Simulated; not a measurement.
# AlAs (triplet): the correlation ladder at distance Al1–As2 = 2.111 Å, cc-pVDZ

Aim: climb from Hartree-Fock through coupled cluster and multireference methods for AlAs (triplet) at one geometry and basis, and see what each rung misses.

Computed with an electronic-structure code, Gaussian basis. Level: cc-pVDZ, core rule «outside noble gas», up to 19 orbitals frozen.

To be run: UHF; CCSD(T) on ROHF; CCSD(T) on UHF; BCCD(T) on ROHF; CISD as a restricted active space (open shells left free, so some higher excitations enter); CCSDT(Q) on ROHF; CCSDT(Q) on UHF; CCSDTQ on ROHF; CCSDTQ on UHF; CASSCF and MRCISD+Q, 4 electrons in 4 orbitals; CASSCF and NEVPT2, 4 electrons in 4 orbitals; CASSCF and MRCISD+Q, 8 electrons in 8 orbitals; CASSCF and NEVPT2, 8 electrons in 8 orbitals; Full CI; Full CI in the symmetry of the determinant.

2 further runs of the same task are left out: 2 for a known fault of the program. Runs told in other sessions of the task aren't counted.

## Step 1: The system

The geometry derives from a PBE0/def2-TZVP stationary point (not a proven minimum). One bond is set to the value named and the two fragments are kept rigid. No spin-orbit coupling is included. The filled d shell of As may be among the frozen orbitals whatever the setting's name suggests.

2 atoms, charge 0, spin multiplicity 3.

Atoms are counted from 1 here; the program's logs count them from 0.

Bond lengths: Al1–As2 2.111 Å.

In the tables R marks a restricted open-shell determinant and U an unrestricted one; 'pair' is the active space of 4 electrons in 4 orbitals; 'valence' is the active space of 8 electrons in 8 orbitals; energies count from the table's Hartree-Fock row.

## Step 2: UHF

File in.yaml:

```yaml
crystal:
  periodic: [false, false, false]
  atoms:
    - {symbol: Al, position_ang: [0.000000, 0.000000, 0.000000]}
    - {symbol: As, position_ang: [0.000000, 0.000000, 2.111000]}
basis:
  gaussian: {orbitals: cc-pVDZ}
magnetization: {spin_polarized: true, initial_magnetization: 2}
hamiltonian: {xc: hf}
output: {orbitals: {seedname: orbitals}}
```

Run with:

```sh
> dft run in.yaml --threads 1 --pin off --events-out ev --progress --plain --max-ram 2560MiB --backend cpu
```

Log:

```text
Functional definition: HF
  name "HF"
  cite "Fock, Z. Phys. 61, 126 (1930) doi:10.1007/BF01340294"
  parent pbe
  exchange = exact_x
  correlation = 0
511 factors; integrals over basis functions are off by at most 8.2e-4 eV
mean field evaluation 1: about -67375.8569 eV, gradient 7.0e0 eV
mean field evaluation 2: about -67375.8596 eV, gradient 7.0e0 eV
mean field evaluation 4: about -67376.4727 eV, gradient 1.2e0 eV
mean field evaluation 8: about -67376.5260 eV, gradient 1.7e-2 eV
mean field evaluation 16: about -67376.5260 eV, gradient 1.2e-5 eV
mean field evaluation 32: about -67376.2695 eV, gradient 1.8e0 eV
mean field evaluation 64: about -67376.5130 eV, gradient 4.3e-1 eV
mean field evaluation 96: about -67376.2485 eV, gradient 1.3e-1 eV
mean field evaluation 128: about -67371.0947 eV, gradient 9.3e0 eV
mean field -67376.52597126 eV, -2476.0416599940 hartree, gradient 6.6e-6 eV, S^2 2.034514; 5 other end points of the search recorded, 0 dependent functions left out
reference -67376.52597126 eV, -2476.0416599940 hartree; 24, 22 occupied and 21, 23 virtual orbitals, 511 factors
Total energy: -67376.52597126 eV, -2476.0416599940 hartree
```

Run time: 2.7 s. Hardware: 1 thread of AMD EPYC 7R13, shared host.

From the report: ⟨S²⟩ of the determinant 2.035 (pure triplet: 2.00).

## Step 3: CCSD(T) on ROHF

File in.yaml:

```yaml
crystal:
  periodic: [false, false, false]
  atoms:
    - {symbol: Al, position_ang: [0.000000, 0.000000, 0.000000]}
    - {symbol: As, position_ang: [0.000000, 0.000000, 2.111000]}
basis:
  gaussian: {orbitals: cc-pVDZ}
magnetization: {spin_polarized: false, initial_magnetization: 2}
correlation: {method: ccsd_t, electrons: outside_noble_gas}
```

Same command.

Log (excerpt; [...] marks lines left out):

```text
Functional definition: HF
  name "HF"
  cite "Fock, Z. Phys. 61, 126 (1930) doi:10.1007/BF01340294"
  parent pbe
[...]
511 factors; integrals over basis functions are off by at most 8.2e-4 eV
[...]
mean field -67376.36986646 eV, -2476.0359232485 hartree, gradient 1.9e-6 eV, S^2 2.000000; 9 other end points of the search recorded, 0 dependent functions left out
[...]
determinant -67376.36986646 eV, -2476.0359232485 hartree, with singles and doubles -67380.40229624 eV, -2476.1841123099 hartree
determinant -67376.13983204 eV, -2476.0274696398 hartree, with singles and doubles -67379.92935282 eV, -2476.1667319595 hartree
determinant -67373.89531272 eV, -2475.9449850762 hartree, with singles and doubles -67377.96977396 eV, -2476.0947187647 hartree
determinant -67373.01791712 eV, -2475.9127413824 hartree, with singles and doubles -67377.41940559 eV, -2476.0744931002 hartree
determinant -67376.36986646 eV, -2476.0359232485 hartree, with singles and doubles -67380.40357992 eV, -2476.1841594842 hartree
determinant -67376.13983204 eV, -2476.0274696398 hartree, with singles and doubles -67379.92928499 eV, -2476.1667294670 hartree
[...]
19 core orbitals not correlated: weight in the atoms' cores, before any rotation towards them, 1.000 or more for the frozen orbitals, at most 0.000 for the correlated occupied ones
reference -67376.36986646 eV, -2476.0359232485 hartree; 5, 3 occupied and 21, 23 virtual orbitals, 511 factors
second order -3.34622854 eV of doubles, -0.08161817 eV of singles
cycle   1  -4.03371342 eV  change    4.8e-8 eV  update   2.1e-6
perturbative correction -0.20463555 eV, -0.0075202176 hartree
Total energy: -67380.60821542 eV, -2476.1916797000 hartree
```

Run time: 7.5 s. Hardware: 1 thread of AMD EPYC 7R13, shared host.

From the report: correlation -4.2383 eV; T1 0.039; largest double amplitude 0.08.

## Step 4: CCSD(T) on UHF

in.yaml: that of step 3 with these lines changed.

```diff
@@ -7,3 +7,3 @@
   gaussian: {orbitals: cc-pVDZ}
-magnetization: {spin_polarized: false, initial_magnetization: 2}
+magnetization: {spin_polarized: true, initial_magnetization: 2}
 correlation: {method: ccsd_t, electrons: outside_noble_gas}
```

Same command.

Log (excerpt; [...] marks lines left out):

```text
Functional definition: HF
  name "HF"
  cite "Fock, Z. Phys. 61, 126 (1930) doi:10.1007/BF01340294"
  parent pbe
[...]
511 factors; integrals over basis functions are off by at most 8.2e-4 eV
[...]
mean field -67376.52597126 eV, -2476.0416599940 hartree, gradient 8.7e-7 eV, S^2 2.034513; 19 other end points of the search recorded, 0 dependent functions left out
determinant -67376.52597126 eV, -2476.0416599940 hartree, with singles and doubles -67380.41899638 eV, -2476.1847260285 hartree
determinant -67376.24851166 eV, -2476.0314635421 hartree, with singles and doubles -67379.93901083 eV, -2476.1670868851 hartree
determinant -67374.38439592 eV, -2475.9629585520 hartree, with singles and doubles -67377.44833555 eV, -2476.0755562568 hartree
determinant -67374.14354439 eV, -2475.9541074216 hartree, with singles and doubles -67377.94884986 eV, -2476.0939498182 hartree
[...]
determinant -67373.64455575 eV, -2475.9357699274 hartree, with singles and doubles -67377.33659568 eV, -2476.0714498923 hartree
determinant -67373.19620311 eV, -2475.9192932718 hartree, with singles and doubles -67376.80151435 eV, -2476.0517860161 hartree
determinant -67376.52597126 eV, -2476.0416599940 hartree, with singles and doubles -67380.41944704 eV, -2476.1847425900 hartree
determinant -67376.24851166 eV, -2476.0314635421 hartree, with singles and doubles -67379.93891641 eV, -2476.1670834151 hartree
19 core orbitals not correlated: weight in the atoms' cores, before any rotation towards them, 1.000 or more for the frozen orbitals, at most 0.000 for the correlated occupied ones
reference -67376.52597126 eV, -2476.0416599940 hartree; 5, 3 occupied and 21, 23 virtual orbitals, 511 factors
second order -3.24023751 eV of doubles, -0.00000000 eV of singles
cycle   1  -3.89347596 eV  change   -1.7e-7 eV  update   1.3e-6
perturbative correction -0.18962323 eV, -0.0069685253 hartree
Total energy: -67380.60907044 eV, -2476.1917111216 hartree
```

Run time: 13 s. Hardware: 1 thread of AMD EPYC 7R13, shared host.

From the report: ⟨S²⟩ of the determinant 2.035 (pure triplet: 2.00); correlation -4.0831 eV; T1 0.031; largest double amplitude 0.08.

## Step 5: BCCD(T) on ROHF

File in.yaml:

```yaml
crystal:
  periodic: [false, false, false]
  atoms:
    - {symbol: Al, position_ang: [0.000000, 0.000000, 0.000000]}
    - {symbol: As, position_ang: [0.000000, 0.000000, 2.111000]}
basis:
  gaussian: {orbitals: cc-pVDZ}
magnetization: {spin_polarized: false, initial_magnetization: 2}
correlation: {method: bccd_t, electrons: outside_noble_gas}
```

The command is unchanged.

Log (excerpt; [...] marks lines left out):

```text
Functional definition: HF
  name "HF"
  cite "Fock, Z. Phys. 61, 126 (1930) doi:10.1007/BF01340294"
  parent pbe
[...]
511 factors; integrals over basis functions are off by at most 8.2e-4 eV
[...]
mean field -67376.36986646 eV, -2476.0359232485 hartree, gradient 1.9e-6 eV, S^2 2.000000; 9 other end points of the search recorded, 0 dependent functions left out
[...]
determinant -67376.36986646 eV, -2476.0359232485 hartree, with singles and doubles -67380.40229624 eV, -2476.1841123099 hartree
determinant -67376.13983204 eV, -2476.0274696398 hartree, with singles and doubles -67379.92935282 eV, -2476.1667319595 hartree
determinant -67373.89531272 eV, -2475.9449850762 hartree, with singles and doubles -67377.96977396 eV, -2476.0947187647 hartree
determinant -67373.01791712 eV, -2475.9127413824 hartree, with singles and doubles -67377.41940559 eV, -2476.0744931002 hartree
determinant -67376.36986646 eV, -2476.0359232485 hartree, with singles and doubles -67380.40357992 eV, -2476.1841594842 hartree
determinant -67376.13983204 eV, -2476.0274696398 hartree, with singles and doubles -67379.92928499 eV, -2476.1667294670 hartree
[...]
19 core orbitals not correlated: weight in the atoms' cores, before any rotation towards them, 1.000 or more for the frozen orbitals, at most 0.000 for the correlated occupied ones
reference -67376.36986646 eV, -2476.0359232485 hartree; 5, 3 occupied and 21, 23 virtual orbitals, 511 factors
second order -3.34622854 eV of doubles, -0.08161817 eV of singles
cycle   1  -4.03059466 eV  change    3.1e-3 eV  update   2.4e-2
[...]
cycle  11  -4.02831222 eV  change    2.4e-6 eV  update   5.7e-6
perturbative correction -0.20396722 eV, -0.0074956570 hartree
Total energy: -67380.60214589 eV, -2476.1914566490 hartree
```

It took 7 s on 1 thread of AMD EPYC 7R13, shared host.

From the report: correlation -4.2323 eV; largest double amplitude 0.08.

## Step 6: CISD as a restricted active space (open shells left free, so some higher excitations enter)

in.yaml: that of step 5 with these lines changed.

```diff
@@ -8,2 +8,2 @@
 magnetization: {spin_polarized: false, initial_magnetization: 2}
-correlation: {method: bccd_t, electrons: outside_noble_gas}
+correlation: {active_space: {ras: {orbitals: [3, 2, 21], electrons: 8, max_holes: 2, max_particles: 2}, fixed_orbitals: true}}
```

Launched as before.

Log:

```text
Functional definition: HF
  name "HF"
  cite "Fock, Z. Phys. 61, 126 (1930) doi:10.1007/BF01340294"
  parent pbe
  exchange = exact_x
  correlation = 0
511 factors; integrals over basis functions are off by at most 8.2e-4 eV
mean field evaluation 1: about -67375.8912 eV, gradient 7.3e0 eV
mean field evaluation 2: about -67375.8935 eV, gradient 7.3e0 eV
mean field evaluation 4: about -67376.3163 eV, gradient 1.2e0 eV
mean field evaluation 8: about -67376.3697 eV, gradient 7.6e-2 eV
mean field evaluation 16: about -67376.1168 eV, gradient 1.1e0 eV
mean field evaluation 32: about -67376.3250 eV, gradient 1.4e0 eV
mean field -67376.36986646 eV, -2476.0359232485 hartree, gradient 1.9e-6 eV, S^2 2.000000; 7 other end points of the search recorded, 0 dependent functions left out
reference -67376.36986646 eV, -2476.0359232485 hartree; 24, 22 occupied and 21, 23 virtual orbitals, 511 factors
state -67380.18165316 eV, -2476.1760038260 hartree
Total energy: -67380.18165316 eV, -2476.1760038260 hartree
```

Wall time 1.9 s (1 thread of AMD EPYC 7R13, shared host).

From the report: 9,568 determinants.

## Step 7: CCSDT(Q) on ROHF

in.yaml: that of step 6 with these lines changed.

```diff
@@ -8,2 +8,2 @@
 magnetization: {spin_polarized: false, initial_magnetization: 2}
-correlation: {active_space: {ras: {orbitals: [3, 2, 21], electrons: 8, max_holes: 2, max_particles: 2}, fixed_orbitals: true}}
+correlation: {method: ccsdt_q, electrons: outside_noble_gas}
```

Launched as before.

Log (excerpt; [...] marks lines left out):

```text
Functional definition: HF
  name "HF"
  cite "Fock, Z. Phys. 61, 126 (1930) doi:10.1007/BF01340294"
  parent pbe
[...]
849 factors; integrals over basis functions are off by at most 1.9e-7 eV
[...]
mean field -67376.36991022 eV, -2476.0359248569 hartree, gradient 1.6e-6 eV, S^2 2.000000; 10 other end points of the search recorded, 0 dependent functions left out
[...]
determinant -67376.36991022 eV, -2476.0359248569 hartree, with singles and doubles -67380.40234041 eV, -2476.1841139330 hartree
determinant -67376.13987014 eV, -2476.0274710399 hartree, with singles and doubles -67379.92940214 eV, -2476.1667337721 hartree
determinant -67373.89536014 eV, -2475.9449868187 hartree, with singles and doubles -67377.96981802 eV, -2476.0947203841 hartree
determinant -67373.01796653 eV, -2475.9127431983 hartree, with singles and doubles -67377.41639079 eV, -2476.0743823082 hartree
determinant -67376.36991022 eV, -2476.0359248569 hartree, with singles and doubles -67380.40362368 eV, -2476.1841610923 hartree
determinant -67376.13987014 eV, -2476.0274710399 hartree, with singles and doubles -67379.92933435 eV, -2476.1667312808 hartree
[...]
19 core orbitals not correlated: weight in the atoms' cores, before any rotation towards them, 1.000 or more for the frozen orbitals, at most 0.000 for the correlated occupied ones
reference -67376.36991022 eV, -2476.0359248569 hartree; 5, 3 occupied and 21, 23 virtual orbitals, 849 factors
second order -3.34623357 eV of doubles, -0.08161761 eV of singles
cycle   1  -3.79526889 eV  change   -3.7e-1 eV  update   9.9e-2
[...]
cycle  20  -4.27206397 eV  change   -1.5e-7 eV  update   9.9e-7
perturbative correction -0.01417414 eV, -0.0005208900 hartree
Total energy: -67380.65614833 eV, -2476.1934412021 hartree
```

Run time: 13 s. Hardware: 1 thread of AMD EPYC 7R13, shared host.

From the report: correlation -4.2862 eV; T1 0.041; largest double amplitude 0.10.

## Step 8: CCSDT(Q) on UHF

in.yaml: that of step 7 with these lines changed.

```diff
@@ -7,3 +7,3 @@
   gaussian: {orbitals: cc-pVDZ}
-magnetization: {spin_polarized: false, initial_magnetization: 2}
+magnetization: {spin_polarized: true, initial_magnetization: 2}
 correlation: {method: ccsdt_q, electrons: outside_noble_gas}
```

Launched as before.

Log (excerpt; [...] marks lines left out):

```text
Functional definition: HF
  name "HF"
  cite "Fock, Z. Phys. 61, 126 (1930) doi:10.1007/BF01340294"
  parent pbe
[...]
849 factors; integrals over basis functions are off by at most 1.9e-7 eV
[...]
mean field -67376.52601391 eV, -2476.0416615615 hartree, gradient 5.2e-6 eV, S^2 2.034513; 19 other end points of the search recorded, 0 dependent functions left out
determinant -67376.52601391 eV, -2476.0416615615 hartree, with singles and doubles -67380.41903992 eV, -2476.1847276286 hartree
determinant -67376.24854974 eV, -2476.0314649415 hartree, with singles and doubles -67379.93906028 eV, -2476.1670887023 hartree
determinant -67374.38444903 eV, -2475.9629605039 hartree, with singles and doubles -67377.44838698 eV, -2476.0755581466 hartree
determinant -67374.14360213 eV, -2475.9541095436 hartree, with singles and doubles -67377.94888707 eV, -2476.0939511856 hartree
determinant -67373.86986481 eV, -2475.9440498824 hartree, with singles and doubles -67377.35550307 eV, -2476.0721447258 hartree
determinant -67373.64460883 eV, -2475.9357718779 hartree, with singles and doubles -67377.33663041 eV, -2476.0714511684 hartree
determinant -67376.52601391 eV, -2476.0416615615 hartree, with singles and doubles -67380.41949089 eV, -2476.1847442015 hartree
determinant -67376.24854974 eV, -2476.0314649415 hartree, with singles and doubles -67379.93896550 eV, -2476.1670852193 hartree
19 core orbitals not correlated: weight in the atoms' cores, before any rotation towards them, 1.000 or more for the frozen orbitals, at most 0.000 for the correlated occupied ones
reference -67376.52601391 eV, -2476.0416615615 hartree; 5, 3 occupied and 21, 23 virtual orbitals, 849 factors
second order -3.24024507 eV of doubles, -0.00000000 eV of singles
cycle   1  -3.65076634 eV  change   -4.1e-1 eV  update   9.4e-2
[...]
cycle  20  -4.12096302 eV  change    2.6e-8 eV  update   7.9e-7
perturbative correction -0.01619403 eV, -0.0005951198 hartree
Total energy: -67380.66317096 eV, -2476.1936992791 hartree
```

It took 23 s on 1 thread of AMD EPYC 7R13, shared host.

From the report: ⟨S²⟩ of the determinant 2.035 (pure triplet: 2.00); correlation -4.1372 eV; T1 0.033; largest double amplitude 0.10.

## Step 9: CCSDTQ on ROHF

File in.yaml:

```yaml
crystal:
  periodic: [false, false, false]
  atoms:
    - {symbol: Al, position_ang: [0.000000, 0.000000, 0.000000]}
    - {symbol: As, position_ang: [0.000000, 0.000000, 2.111000]}
basis:
  gaussian: {orbitals: cc-pVDZ}
magnetization: {spin_polarized: false, initial_magnetization: 2}
correlation: {method: ccsdtq, electrons: outside_noble_gas}
```

Run with:

```sh
> dft run in.yaml --threads 2 --pin off --events-out ev --progress --plain --max-ram 15360MiB --backend cuda --devices 0, --max-vram 18GiB
```

Log (excerpt; [...] marks lines left out):

```text
Functional definition: HF
  name "HF"
  cite "Fock, Z. Phys. 61, 126 (1930) doi:10.1007/BF01340294"
  parent pbe
[...]
849 factors; integrals over basis functions are off by at most 1.9e-7 eV
[...]
mean field -67376.36991022 eV, -2476.0359248569 hartree, gradient 1.6e-6 eV, S^2 2.000000; 10 other end points of the search recorded, 0 dependent functions left out
[...]
determinant -67376.36991022 eV, -2476.0359248569 hartree, with singles and doubles -67380.40233888 eV, -2476.1841138767 hartree
determinant -67376.13987014 eV, -2476.0274710399 hartree, with singles and doubles -67379.92940054 eV, -2476.1667337132 hartree
determinant -67373.89536014 eV, -2475.9449868187 hartree, with singles and doubles -67377.96981609 eV, -2476.0947203130 hartree
determinant -67373.01796653 eV, -2475.9127431983 hartree, with singles and doubles -67377.41638918 eV, -2476.0743822492 hartree
determinant -67376.36991022 eV, -2476.0359248569 hartree, with singles and doubles -67380.40362223 eV, -2476.1841610389 hartree
determinant -67376.13987014 eV, -2476.0274710399 hartree, with singles and doubles -67379.92933245 eV, -2476.1667312110 hartree
[...]
19 core orbitals not correlated: weight in the atoms' cores, before any rotation towards them, 1.000 or more for the frozen orbitals, at most 0.000 for the correlated occupied ones
reference -67376.36991022 eV, -2476.0359248569 hartree; 5, 3 occupied and 21, 23 virtual orbitals, 849 factors
second order -3.34623357 eV of doubles, -0.08161761 eV of singles
cycle   1  -3.79527027 eV  change   -3.7e-1 eV  update   9.9e-2
[...]
cycle  23  -4.28760943 eV  change   -1.6e-7 eV  update   6.8e-7
Total energy: -67380.65751965 eV, -2476.1934915971 hartree
```

Run time: 19 s. Hardware: 1 × H100 (card shared with other runs) with 2 threads of AMD EPYC 7R13, shared host; peak host memory 0.84 GiB.

From the report: correlation -4.2876 eV; T1 0.040; largest double amplitude 0.10.

## Step 10: CCSDTQ on UHF

in.yaml: that of step 9 with these lines changed.

```diff
@@ -7,3 +7,3 @@
   gaussian: {orbitals: cc-pVDZ}
-magnetization: {spin_polarized: false, initial_magnetization: 2}
+magnetization: {spin_polarized: true, initial_magnetization: 2}
 correlation: {method: ccsdtq, electrons: outside_noble_gas}
```

The command is unchanged.

Log (excerpt; [...] marks lines left out):

```text
Functional definition: HF
  name "HF"
  cite "Fock, Z. Phys. 61, 126 (1930) doi:10.1007/BF01340294"
  parent pbe
[...]
849 factors; integrals over basis functions are off by at most 1.9e-7 eV
[...]
mean field -67376.52601391 eV, -2476.0416615615 hartree, gradient 5.2e-6 eV, S^2 2.034513; 19 other end points of the search recorded, 0 dependent functions left out
determinant -67376.52601391 eV, -2476.0416615615 hartree, with singles and doubles -67380.41903855 eV, -2476.1847275783 hartree
determinant -67376.24854974 eV, -2476.0314649415 hartree, with singles and doubles -67379.93905889 eV, -2476.1670886511 hartree
determinant -67374.38444903 eV, -2475.9629605039 hartree, with singles and doubles -67377.44838582 eV, -2476.0755581040 hartree
determinant -67374.14360213 eV, -2475.9541095436 hartree, with singles and doubles -67377.94888543 eV, -2476.0939511253 hartree
determinant -67373.86986481 eV, -2475.9440498824 hartree, with singles and doubles -67377.35550084 eV, -2476.0721446440 hartree
determinant -67373.64460883 eV, -2475.9357718779 hartree, with singles and doubles -67377.33662650 eV, -2476.0714510249 hartree
determinant -67376.52601391 eV, -2476.0416615615 hartree, with singles and doubles -67380.41948934 eV, -2476.1847441444 hartree
determinant -67376.24854974 eV, -2476.0314649415 hartree, with singles and doubles -67379.93896394 eV, -2476.1670851619 hartree
19 core orbitals not correlated: weight in the atoms' cores, before any rotation towards them, 1.000 or more for the frozen orbitals, at most 0.000 for the correlated occupied ones
reference -67376.52601391 eV, -2476.0416615615 hartree; 5, 3 occupied and 21, 23 virtual orbitals, 849 factors
second order -3.24024507 eV of doubles, -0.00000000 eV of singles
cycle   1  -3.65076765 eV  change   -4.1e-1 eV  update   9.4e-2
[...]
cycle  24  -4.13538896 eV  change    1.1e-9 eV  update   6.0e-7
Total energy: -67380.66140287 eV, -2476.1936343027 hartree
```

It took 17 s on 1 × H100 (card shared with other runs) with 2 threads of AMD EPYC 7R13, shared host; peak host memory 0.84 GiB.

From the report: ⟨S²⟩ of the determinant 2.035 (pure triplet: 2.00); correlation -4.1354 eV; T1 0.032; largest double amplitude 0.10.

[end of part 1 of 2]
